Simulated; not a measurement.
# CH6BrClHfOSi: one molecule under many settings

How do the results and run time of CH6BrClHfOSi respond when the settings are drawn wide?

Computed with an electronic-structure code, Gaussian basis. Level: the settings change from run to run.

### Step 1. The relaxed structure

The structure was relaxed beforehand with PBE0-D4 in a triple-zeta def2 set. Hf takes a core potential in def2 sets; no spin-orbit term is included.

SMILES `[CH3][Hf]([Cl])([Br])[O][SiH3]`, 12 atoms, charge 0, spin multiplicity 1.

Atoms are counted from 1 here; the program's logs count them from 0.

Bond lengths: C1–Hf2 2.190 Å, C1–H7 1.096 Å, C1–H8 1.096 Å, C1–H9 1.096 Å, Hf2–Cl3 2.345 Å, Hf2–Br4 2.506 Å, Hf2–O5 1.909 Å, O5–Si6 1.646 Å, Si6–H10 1.484 Å, Si6–H11 1.484 Å, Si6–H12 1.484 Å. Angles: Hf2–C1–H7 111.2°, Hf2–C1–H8 110.7°, Hf2–C1–H9 111.4°, H7–C1–H8 107.8°, H7–C1–H9 107.8°, H8–C1–H9 107.8°, C1–Hf2–Cl3 106.3°, C1–Hf2–Br4 106.8°, C1–Hf2–O5 104.3°, Cl3–Hf2–Br4 115.1°, Cl3–Hf2–O5 111.6°, Br4–Hf2–O5 111.8°, Hf2–O5–Si6 179.2°, O5–Si6–H10 109.1°, O5–Si6–H11 109.1°, O5–Si6–H12 109.3°, H10–Si6–H11 109.7°, H10–Si6–H12 109.8° and more.

### Step 2. BHLYP/def2-TZVP

The input, in.yaml:

```yaml
crystal:
  periodic: [false, false, false]
  atoms:
    - {symbol: C, position_ang: [-2.114064, 0.634776, -0.259445]}
    - {symbol: Hf, position_ang: [-0.617971, -0.207834, 1.100614]}
    - {symbol: Cl, position_ang: [-0.436612, 1.292772, 2.893432]}
    - {symbol: Br, position_ang: [-1.408504, -2.505026, 1.715096]}
    - {symbol: O, position_ang: [0.984769, -0.261447, 0.065842]}
    - {symbol: Si, position_ang: [2.378777, -0.315880, -0.807394]}
    - {symbol: H, position_ang: [-2.239706, 0.007463, -1.149226]}
    - {symbol: H, position_ang: [-3.088671, 0.710944, 0.236499]}
    - {symbol: H, position_ang: [-1.830333, 1.638670, -0.594899]}
    - {symbol: H, position_ang: [2.123531, -1.023832, -2.086469]}
    - {symbol: H, position_ang: [2.833924, 1.069386, -1.083674]}
    - {symbol: H, position_ang: [3.414870, -1.039993, -0.030365]}
basis:
  gaussian: {orbitals: def2-TZVP}
hamiltonian: {xc: {name: BHLYP}}
output: {forces: true}
```

On the command line:

```sh
> dft run in.yaml --threads 2 --pin off --events-out ev --progress --plain --max-ram 22528MiB --backend cpu
```

The log of the run:

```text
Functional definition: BHLYP
  name "BHLYP"
  cite "Becke, J. Chem. Phys. 98, 1372 (1993) doi:10.1063/1.464304"
  cite "Becke, Phys. Rev. A 38, 3098 (1988) doi:10.1103/PhysRevA.38.3098"
  cite "Lee, Yang & Parr, Phys. Rev. B 37, 785 (1988) doi:10.1103/PhysRevB.37.785"
  parameter a = 0.5
  exchange = (1 - a)*b88_x + a*exact_x
  correlation = lyp_c
2137 factors; their error is unknown
mean field evaluation 1: about -94929.7360 eV, gradient 7.0e1 eV
mean field evaluation 2: about -94919.2715 eV, gradient 1.0e2 eV
mean field evaluation 4: about -94939.1902 eV, gradient 4.6e0 eV
mean field evaluation 8: about -94939.2347 eV, gradient 1.0e-1 eV
mean field evaluation 16: about -94940.3058 eV, gradient 6.2e-4 eV
mean field -94940.30578424 eV, -3488.9918847204 hartree, gradient 3.9e-5 eV, S^2 0.000000; 0 other end points of the search recorded, 0 dependent functions left out
the calculation of the forces begins
reference -94940.30602461 eV, -3488.9918935537 hartree; 49, 49 occupied and 211, 211 virtual orbitals, 2137 factors
Total energy: -94940.30602461 eV, -3488.9918935537 hartree
Atom 0 at    -2.114064     0.634776    -0.259445 Å, force    -0.278477     0.152409    -0.237632 eV/Å
Atom 1 at    -0.617971    -0.207834     1.100614 Å, force     0.088954     0.001565    -0.094867 eV/Å
Atom 2 at    -0.436612     1.292772     2.893432 Å, force     0.014168     0.124266     0.158453 eV/Å
Atom 3 at    -1.408504    -2.505026     1.715096 Å, force    -0.063290    -0.182303     0.057622 eV/Å
Atom 4 at     0.984769    -0.261447     0.065842 Å, force     0.366470    -0.016764    -0.214008 eV/Å
Atom 5 at     2.378777    -0.315880    -0.807394 Å, force    -0.079645     0.004676     0.044675 eV/Å
Atom 6 at    -2.239706     0.007463    -1.149226 Å, force     0.018096     0.162908     0.214409 eV/Å
Atom 7 at    -3.088671     0.710944     0.236499 Å, force     0.226367    -0.009174    -0.140076 eV/Å
Atom 8 at    -1.830333     1.638670    -0.594899 Å, force    -0.082968    -0.244713     0.076378 eV/Å
Atom 9 at     2.123531    -1.023832    -2.086469 Å, force     0.049176     0.125827     0.226152 eV/Å
Atom 10 at     2.833924     1.069386    -1.083674 Å, force    -0.077628    -0.247802     0.047820 eV/Å
Atom 11 at     3.414870    -1.039993    -0.030365 Å, force    -0.181223     0.129106    -0.138926 eV/Å
Dipole moment:     0.154277     0.088131    -0.342705 e Å
```

Run time: 13 s. Hardware: 2 threads of AMD EPYC 7R13, shared host; peak memory 1.2 GiB.

Largest force 0.425 eV/Å, dipole 1.85 D.

### Step 3. PBE0-DH/def2-TZVPD

Options: charge +1, multiplicity 2, high accuracy.

Edit in.yaml of step 2 so:

```diff
@@ -16,4 +16,7 @@
 basis:
-  gaussian: {orbitals: def2-TZVP}
-hamiltonian: {xc: {name: BHLYP}}
+  gaussian: {orbitals: def2-TZVPD}
+total_charge: 1
+magnetization: {spin_polarized: true, initial_magnetization: 1}
+hamiltonian: {xc: {name: PBE0-DH}}
+accuracy: high
 output: {forces: true}
```

On the command line:

```sh
> dft run in.yaml --threads 2 --pin off --events-out ev --progress --plain --max-ram 22528MiB --backend cuda --devices 0, --max-vram 18GiB
```

The log of the run:

```text
Functional definition: PBE0-DH
  name "PBE0-DH"
  cite "Brémond & Adamo, J. Chem. Phys. 135, 024106 (2011) doi:10.1063/1.3604569"
  cite "Perdew, Burke & Ernzerhof, Phys. Rev. Lett. 77, 3865 (1996) doi:10.1103/PhysRevLett.77.3865"
  parameter a = 1/2
  parameter c = 1/8
  exchange = (1 - a)*pbe_x + a*exact_x
  correlation = (1 - c)*pbe_c + c*(mp2_os + mp2_ss)
5190 factors; integrals over basis functions are off by at most 1.5e-6 eV
mean field evaluation 1: about -94890.1588 eV, gradient 6.1e1 eV
mean field evaluation 2: about -94890.2797 eV, gradient 6.1e1 eV
mean field evaluation 4: about -94900.4063 eV, gradient 3.0e1 eV
mean field evaluation 8: about -94905.2962 eV, gradient 3.2e0 eV
mean field evaluation 16: about -94905.6058 eV, gradient 1.0e0 eV
mean field evaluation 32: about -94905.6174 eV, gradient 6.4e-5 eV
mean field evaluation 64: about -94904.3694 eV, gradient 4.6e0 eV
mean field -94905.61743878 eV, -3487.7171115373 hartree, gradient 6.0e-8 eV, S^2 0.754347; 4 other end points of the search recorded, 0 dependent functions left out
21 core orbitals not correlated: weight in the atoms' cores, before any rotation towards them, 1.000 or more for the frozen orbitals, at most 0.000 for the correlated occupied ones
reference -94905.61744294 eV, -3487.7171116902 hartree; 28, 27 occupied and 271, 272 virtual orbitals, 5190 factors
second order -41.75303940 eV of doubles, -0.00000000 eV of singles
the calculation of the forces begins
Total energy: -94910.83657287 eV, -3487.9089111773 hartree
Atom 0 at    -2.114064     0.634776    -0.259445 Å, force    -3.775511     2.191487    -3.418413 eV/Å
Atom 1 at    -0.617971    -0.207834     1.100614 Å, force     2.576555    -1.242205     1.669870 eV/Å
Atom 2 at    -0.436612     1.292772     2.893432 Å, force    -0.105293    -0.654291    -0.780058 eV/Å
Atom 3 at    -1.408504    -2.505026     1.715096 Å, force     0.318450     0.897436    -0.211923 eV/Å
Atom 4 at     0.984769    -0.261447     0.065842 Å, force    -2.037282     0.103212     1.177153 eV/Å
Atom 5 at     2.378777    -0.315880    -0.807394 Å, force     1.429639    -0.081219    -0.757034 eV/Å
Atom 6 at    -2.239706     0.007463    -1.149226 Å, force     0.817885    -0.756414     0.390300 eV/Å
Atom 7 at    -3.088671     0.710944     0.236499 Å, force     0.440064    -0.441201     0.992685 eV/Å
Atom 8 at    -1.830333     1.638670    -0.594899 Å, force     0.951035    -0.048528     0.613045 eV/Å
Atom 9 at     2.123531    -1.023832    -2.086469 Å, force    -0.156789     0.066591     0.191797 eV/Å
Atom 10 at     2.833924     1.069386    -1.083674 Å, force    -0.207139    -0.103951     0.110114 eV/Å
Atom 11 at     3.414870    -1.039993    -0.030365 Å, force    -0.251614     0.069082     0.022464 eV/Å
Dipole moment:    -0.641582     0.675126    -1.004036 e Å
```

Run time: 37 s. Hardware: 1 × H100 (card shared with other runs) with 2 threads of AMD EPYC 7R13, shared host; peak host memory 4.8 GiB.

Largest force 5.545 eV/Å, ⟨S²⟩ 0.754.

### Step 4. revPBE/def2-SVP

This run has atoms shaken by 0.08 Å, a grid of angular degree 47, D4 dispersion.

The input, in.yaml:

```yaml
crystal:
  periodic: [false, false, false]
  atoms:
    - {symbol: C, position_ang: [-2.024921, 0.643192, -0.115443]}
    - {symbol: Hf, position_ang: [-0.743626, -0.096153, 1.141055]}
    - {symbol: Cl, position_ang: [-0.388824, 1.312883, 2.963355]}
    - {symbol: Br, position_ang: [-1.461371, -2.505150, 1.722317]}
    - {symbol: O, position_ang: [1.074641, -0.231925, -0.036515]}
    - {symbol: Si, position_ang: [2.304899, -0.398081, -0.722563]}
    - {symbol: H, position_ang: [-2.322847, -0.027935, -1.147466]}
    - {symbol: H, position_ang: [-2.992900, 0.649950, 0.301815]}
    - {symbol: H, position_ang: [-1.809559, 1.683336, -0.621398]}
    - {symbol: H, position_ang: [2.140253, -1.133407, -1.981706]}
    - {symbol: H, position_ang: [2.953465, 1.094888, -1.052254]}
    - {symbol: H, position_ang: [3.479857, -1.066156, -0.148506]}
basis:
  gaussian: {orbitals: def2-SVP, final_grid: {core_spheres: 20, valence_spheres: 16, degree: 47}}
hamiltonian: {xc: {name: revPBE}, dispersion: d4}
output: {forces: true}
```

On the command line:

```sh
> dft run in.yaml --threads 2 --pin off --events-out ev --progress --plain --max-ram 22528MiB --backend cpu
```

The log of the run:

```text
Functional definition: revPBE
  name "revPBE"
  cite "Zhang & Yang, Phys. Rev. Lett. 80, 890 (1998) doi:10.1103/PhysRevLett.80.890"
  cite "Perdew, Burke & Ernzerhof, Phys. Rev. Lett. 77, 3865 (1996) doi:10.1103/PhysRevLett.77.3865"
  parameter kappa = 1.245
  parameter beta = 0.06672455060314922
  exchange = pbe_x(kappa = kappa, mu = beta*pi^2/3)
  correlation = pbe_c(beta = beta)
1699 factors; their error is unknown
mean field evaluation 1: about -94897.1579 eV, gradient 8.4e1 eV
mean field evaluation 2: about -94724.3715 eV, gradient 2.5e2 eV
mean field evaluation 4: about -94909.2515 eV, gradient 3.4e1 eV
mean field evaluation 8: about -94912.1898 eV, gradient 4.5e-1 eV
mean field evaluation 16: about -94912.0329 eV, gradient 1.4e-3 eV
mean field -94912.03288683 eV, -3487.9528749045 hartree, gradient 3.8e-5 eV, S^2 0.000000; 0 other end points of the search recorded, 0 dependent functions left out
the calculation of the forces begins
reference -94912.03298257 eV, -3487.9528784230 hartree; 49, 49 occupied and 109, 109 virtual orbitals, 1699 factors
Total energy: -94912.75649820 eV, -3487.9794671317 hartree
Atom 0 at    -2.024921     0.643192    -0.115443 Å, force    -2.394178     1.793840    -7.600410 eV/Å
Atom 1 at    -0.743626    -0.096153     1.141055 Å, force     6.169332    -3.548126     1.434006 eV/Å
Atom 2 at    -0.388824     1.312883     2.963355 Å, force    -0.160599     0.400153     0.308184 eV/Å
Atom 3 at    -1.461371    -2.505150     1.722317 Å, force     0.040137     0.746763    -0.146049 eV/Å
Atom 4 at     1.074641    -0.231925    -0.036515 Å, force   -14.972951     1.614928     9.026793 eV/Å
Atom 5 at     2.304899    -0.398081    -0.722563 Å, force    13.004928     0.779207    -7.641938 eV/Å
Atom 6 at    -2.322847    -0.027935    -1.147466 Å, force     1.135600     1.178916     2.331873 eV/Å
Atom 7 at    -2.992900     0.649950     0.301815 Å, force    -2.138726     0.463379     1.196487 eV/Å
Atom 8 at    -1.809559     1.683336    -0.621398 Å, force    -0.293238    -1.261187     0.982493 eV/Å
Atom 9 at     2.140253    -1.133407    -1.981706 Å, force    -0.172202    -0.321466    -0.882901 eV/Å
Atom 10 at     2.953465     1.094888    -1.052254 Å, force    -0.612930    -1.338335     0.131031 eV/Å
Atom 11 at     3.479857    -1.066156    -0.148506 Å, force     0.394827    -0.508073     0.860430 eV/Å
Dipole moment:    -0.858348     0.233604    -0.028058 e Å
```

Wall time 7.5 s (2 threads of AMD EPYC 7R13, shared host).

Largest force 17.558 eV/Å, dipole 4.27 D.

### Step 5. B3LYP5/def2-TZVPP

This run has multiplicity 3, atoms shaken by 0.03 Å.

The input, in.yaml:

```yaml
crystal:
  periodic: [false, false, false]
  atoms:
    - {symbol: C, position_ang: [-2.071275, 0.664981, -0.196604]}
    - {symbol: Hf, position_ang: [-0.583900, -0.209865, 1.101705]}
    - {symbol: Cl, position_ang: [-0.406423, 1.346524, 2.887184]}
    - {symbol: Br, position_ang: [-1.391751, -2.480407, 1.729336]}
    - {symbol: O, position_ang: [0.953579, -0.259083, 0.086779]}
    - {symbol: Si, position_ang: [2.401790, -0.347952, -0.759425]}
    - {symbol: H, position_ang: [-2.247349, 0.012052, -1.102928]}
    - {symbol: H, position_ang: [-3.064905, 0.702965, 0.185528]}
    - {symbol: H, position_ang: [-1.805578, 1.666372, -0.554727]}
    - {symbol: H, position_ang: [2.117722, -1.051873, -2.093654]}
    - {symbol: H, position_ang: [2.842542, 1.063714, -1.089715]}
    - {symbol: H, position_ang: [3.393852, -1.028339, -0.049156]}
basis:
  gaussian: {orbitals: def2-TZVPP}
magnetization: {spin_polarized: true, initial_magnetization: 2}
hamiltonian: {xc: {name: B3LYP5}}
output: {forces: true}
```

On the command line:

```sh
> dft run in.yaml --threads 2 --pin off --events-out ev --progress --plain --max-ram 22528MiB --backend cuda --devices 0, --max-vram 18GiB
```

The log of the run:

```text
Functional definition: B3LYP5
  name "B3LYP5"
  cite "Stephens, Devlin, Chabalowski & Frisch, J. Phys. Chem. 98, 11623 (1994) doi:10.1021/j100096a001"
  cite "Becke, Phys. Rev. A 38, 3098 (1988) doi:10.1103/PhysRevA.38.3098"
  cite "Lee, Yang & Parr, Phys. Rev. B 37, 785 (1988) doi:10.1103/PhysRevB.37.785"
  cite "Vosko, Wilk & Nusair, Can. J. Phys. 58, 1200 (1980) doi:10.1139/p80-159"
  parameter a0 = 0.2
  parameter ax = 0.72
  parameter ac = 0.81
  exchange = (1 - a0 - ax)*slater_x + ax*b88_x + a0*exact_x
  correlation = (1 - ac)*vwn5_c + ac*lyp_c
2075 factors; their error is unknown
mean field evaluation 1: about -94913.2775 eV, gradient 6.4e1 eV
mean field evaluation 2: about -94835.8130 eV, gradient 1.3e2 eV
mean field evaluation 4: about -94927.4705 eV, gradient 2.4e1 eV
mean field evaluation 8: about -94931.3428 eV, gradient 2.1e0 eV
mean field evaluation 16: about -94931.7623 eV, gradient 8.0e-2 eV
mean field evaluation 32: about -94931.7625 eV, gradient 3.2e-4 eV
mean field evaluation 64: about -94931.6157 eV, gradient 8.5e-1 eV
mean field -94931.76247225 eV, -3488.6779237954 hartree, gradient 7.1e-6 eV, S^2 2.004601; 10 other end points of the search recorded, 0 dependent functions left out
the calculation of the forces begins
reference -94931.76282223 eV, -3488.6779366570 hartree; 50, 48 occupied and 284, 286 virtual orbitals, 2075 factors
Total energy: -94931.76282223 eV, -3488.6779366570 hartree
Atom 0 at    -2.071275     0.664981    -0.196604 Å, force    -3.061266     1.436224    -4.797988 eV/Å
Atom 1 at    -0.583900    -0.209865     1.101705 Å, force    -0.004867    -0.454406     2.837674 eV/Å
Atom 2 at    -0.406423     1.346524     2.887184 Å, force    -0.107690     0.406261     0.551967 eV/Å
Atom 3 at    -1.391751    -2.480407     1.729336 Å, force    -0.390473    -1.276638     0.464835 eV/Å
Atom 4 at     0.953579    -0.259083     0.086779 Å, force     3.179371    -0.257342    -2.080866 eV/Å
Atom 5 at     2.401790    -0.347952    -0.759425 Å, force    -1.982918     1.195308    -1.718617 eV/Å
Atom 6 at    -2.247349     0.012052    -1.102928 Å, force     1.024330    -0.054198     0.759567 eV/Å
Atom 7 at    -3.064905     0.702965     0.185528 Å, force    -0.508262    -0.085543     1.608968 eV/Å
Atom 8 at    -1.805578     1.666372    -0.554727 Å, force     0.616088     0.169989     0.418377 eV/Å
Atom 9 at     2.117722    -1.051873    -2.093654 Å, force     0.207875     0.307882     0.767365 eV/Å
Atom 10 at     2.842542     1.063714    -1.089715 Å, force    -0.102132    -0.543989     0.211439 eV/Å
Atom 11 at     3.393852    -1.028339    -0.049156 Å, force     1.129944    -0.843546     0.977278 eV/Å
Dipole moment:    -0.204571     0.266068    -0.882773 e Å
```

Run time: 22 s. Hardware: 1 × H100 (card shared with other runs) with 2 threads of AMD EPYC 7R13, shared host; peak host memory 1.1 GiB.

Largest force 5.870 eV/Å, dipole 4.54 D, ⟨S²⟩ 2.005.

### Step 6. HSE06/def2-mTZVP

This run has a point charge of 1.00 e beside it, D3(BJ) with three-body dispersion, relativity set to none.

The input, in.yaml:

```yaml
crystal:
  periodic: [false, false, false]
  atoms:
    - {symbol: C, position_ang: [-2.114064, 0.634776, -0.259445]}
    - {symbol: Hf, position_ang: [-0.617971, -0.207834, 1.100614]}
    - {symbol: Cl, position_ang: [-0.436612, 1.292772, 2.893432]}
    - {symbol: Br, position_ang: [-1.408504, -2.505026, 1.715096]}
    - {symbol: O, position_ang: [0.984769, -0.261447, 0.065842]}
    - {symbol: Si, position_ang: [2.378777, -0.315880, -0.807394]}
    - {symbol: H, position_ang: [-2.239706, 0.007463, -1.149226]}
    - {symbol: H, position_ang: [-3.088671, 0.710944, 0.236499]}
    - {symbol: H, position_ang: [-1.830333, 1.638670, -0.594899]}
    - {symbol: H, position_ang: [2.123531, -1.023832, -2.086469]}
    - {symbol: H, position_ang: [2.833924, 1.069386, -1.083674]}
    - {symbol: H, position_ang: [3.414870, -1.039993, -0.030365]}
basis:
  gaussian: {orbitals: def2-mTZVP, point_charges: [{charge: 1.00, position_ang: [7.505, -0.050, 0.134]}]}
hamiltonian: {xc: {name: HSE06}, dispersion: d3bjatm, pseudopotentials: {relativity: none}}
```

On the command line:

```sh
> dft run in.yaml --threads 2 --pin off --events-out ev --progress --plain --max-ram 22528MiB --backend cpu
```

The log of the run:

```text
Functional definition: HSE06
  name "HSE06"
  cite "Heyd, Scuseria & Ernzerhof, J. Chem. Phys. 118, 8207 (2003) doi:10.1063/1.1564060"
  cite "Krukau, Vydrov, Izmaylov & Scuseria, J. Chem. Phys. 125, 224106 (2006) doi:10.1063/1.2404663"
  cite "Heyd & Scuseria, J. Chem. Phys. 120, 7274 (2004) doi:10.1063/1.1668634"
  cite "Ernzerhof & Perdew, J. Chem. Phys. 109, 3313 (1998) doi:10.1063/1.476928"
  cite "Perdew, Burke & Ernzerhof, Phys. Rev. Lett. 77, 3865 (1996) doi:10.1103/PhysRevLett.77.3865"
  parent pbe
  parameter a = 0.25
  parameter omega = 0.11/bohr
  # The whole range is PBE's own exchange, as in plane waves. The composition of these papers is wPBEh.
  exchange = pbe_x - a*pbe_x_sr(omega) + a*exact_x_sr(omega)
  correlation = pbe_c
1693 factors; integrals over basis functions are off by at most 1.0e-3 eV
164 factors; integrals over basis functions are off by at most 3.5e-7 eV
mean field evaluation 1: about -94910.8013 eV, gradient 8.1e1 eV
mean field evaluation 2: about -94860.9716 eV, gradient 1.7e2 eV
mean field evaluation 4: about -94923.0032 eV, gradient 1.4e1 eV
mean field evaluation 8: about -94923.5149 eV, gradient 7.8e-1 eV
mean field evaluation 16: about -94923.5161 eV, gradient 2.6e-4 eV
mean field -94923.51613223 eV, -3488.3748763893 hartree, gradient 1.9e-5 eV, S^2 0.000000; 0 other end points of the search recorded, 0 dependent functions left out
reference -94923.51618609 eV, -3488.3748783686 hartree; 49, 49 occupied and 128, 128 virtual orbitals, 1693 factors
Total energy: -94923.79962352 eV, -3488.3852945021 hartree
```

Run time: 7.5 s. Hardware: 2 threads of AMD EPYC 7R13, shared host.

### Step 7. PBE0-DH/def2-mTZVPP

Options: relativity set to none, the search for lower states set to full.

Edit in.yaml of step 6 so:

```diff
@@ -16,3 +16,5 @@
 basis:
-  gaussian: {orbitals: def2-mTZVP, point_charges: [{charge: 1.00, position_ang: [7.505, -0.050, 0.134]}]}
-hamiltonian: {xc: {name: HSE06}, dispersion: d3bjatm, pseudopotentials: {relativity: none}}
+  gaussian: {orbitals: def2-mTZVPP}
+hamiltonian: {xc: {name: PBE0-DH}, pseudopotentials: {relativity: none}}
+scf: {lower_state_search: full}
+output: {forces: true}
```

The command is unchanged.

The log of the run:

```text
Functional definition: PBE0-DH
  name "PBE0-DH"
  cite "Brémond & Adamo, J. Chem. Phys. 135, 024106 (2011) doi:10.1063/1.3604569"
  cite "Perdew, Burke & Ernzerhof, Phys. Rev. Lett. 77, 3865 (1996) doi:10.1103/PhysRevLett.77.3865"
  parameter a = 1/2
  parameter c = 1/8
  exchange = (1 - a)*pbe_x + a*exact_x
  correlation = (1 - c)*pbe_c + c*(mp2_os + mp2_ss)
1897 factors; integrals over basis functions are off by at most 1.4e-3 eV
mean field evaluation 1: about -94906.7453 eV, gradient 6.5e1 eV
mean field evaluation 2: about -94906.7598 eV, gradient 6.5e1 eV
mean field evaluation 4: about -94914.3070 eV, gradient 1.3e1 eV
mean field evaluation 8: about -94914.6610 eV, gradient 9.1e-1 eV
mean field evaluation 16: about -94914.6629 eV, gradient 3.2e-4 eV
mean field evaluation 32: about -94914.6628 eV, gradient 1.9e-1 eV
mean field evaluation 64: about -94914.6629 eV, gradient 1.6e-5 eV
mean field -94914.66291663 eV, -3488.0495267168 hartree, gradient 6.0e-6 eV, S^2 0.000000; 3 other end points of the search recorded, 0 dependent functions left out
21 core orbitals not correlated: weight in the atoms' cores, before any rotation towards them, 1.000 or more for the frozen orbitals, at most 0.000 for the correlated occupied ones
reference -94914.66294291 eV, -3488.0495276827 hartree; 28, 28 occupied and 150, 150 virtual orbitals, 1897 factors
second order -36.80848999 eV of doubles, -0.00000000 eV of singles
the calculation of the forces begins
Total energy: -94919.26400416 eV, -3488.2186135649 hartree
Atom 0 at    -2.114064     0.634776    -0.259445 Å, force    -0.053492     0.029769    -0.042966 eV/Å
Atom 1 at    -0.617971    -0.207834     1.100614 Å, force     0.064318    -0.049374    -0.109863 eV/Å
Atom 2 at    -0.436612     1.292772     2.893432 Å, force     0.003067     0.097712     0.118228 eV/Å
Atom 3 at    -1.408504    -2.505026     1.715096 Å, force    -0.038906    -0.075707     0.026700 eV/Å
Atom 4 at     0.984769    -0.261447     0.065842 Å, force     0.007371     0.011545    -0.015713 eV/Å
Atom 5 at     2.378777    -0.315880    -0.807394 Å, force     0.130195    -0.005616    -0.081996 eV/Å
Atom 6 at    -2.239706     0.007463    -1.149226 Å, force    -0.007566     0.074769     0.072830 eV/Å
Atom 7 at    -3.088671     0.710944     0.236499 Å, force     0.076150     0.003748    -0.069396 eV/Å
Atom 8 at    -1.830333     1.638670    -0.594899 Å, force    -0.049509    -0.090607     0.016631 eV/Å
Atom 9 at     2.123531    -1.023832    -2.086469 Å, force     0.015220     0.062827     0.118441 eV/Å
Atom 10 at     2.833924     1.069386    -1.083674 Å, force    -0.048076    -0.123342     0.029705 eV/Å
Atom 11 at     3.414870    -1.039993    -0.030365 Å, force    -0.098773     0.064276    -0.062602 eV/Å
Dipole moment:     0.188079     0.091635    -0.372764 e Å
```

It took 38 s on 2 threads of AMD EPYC 7R13, shared host.

Largest force 0.154 eV/Å, dipole 2.05 D.

(Part 1 of 2 ends here.)
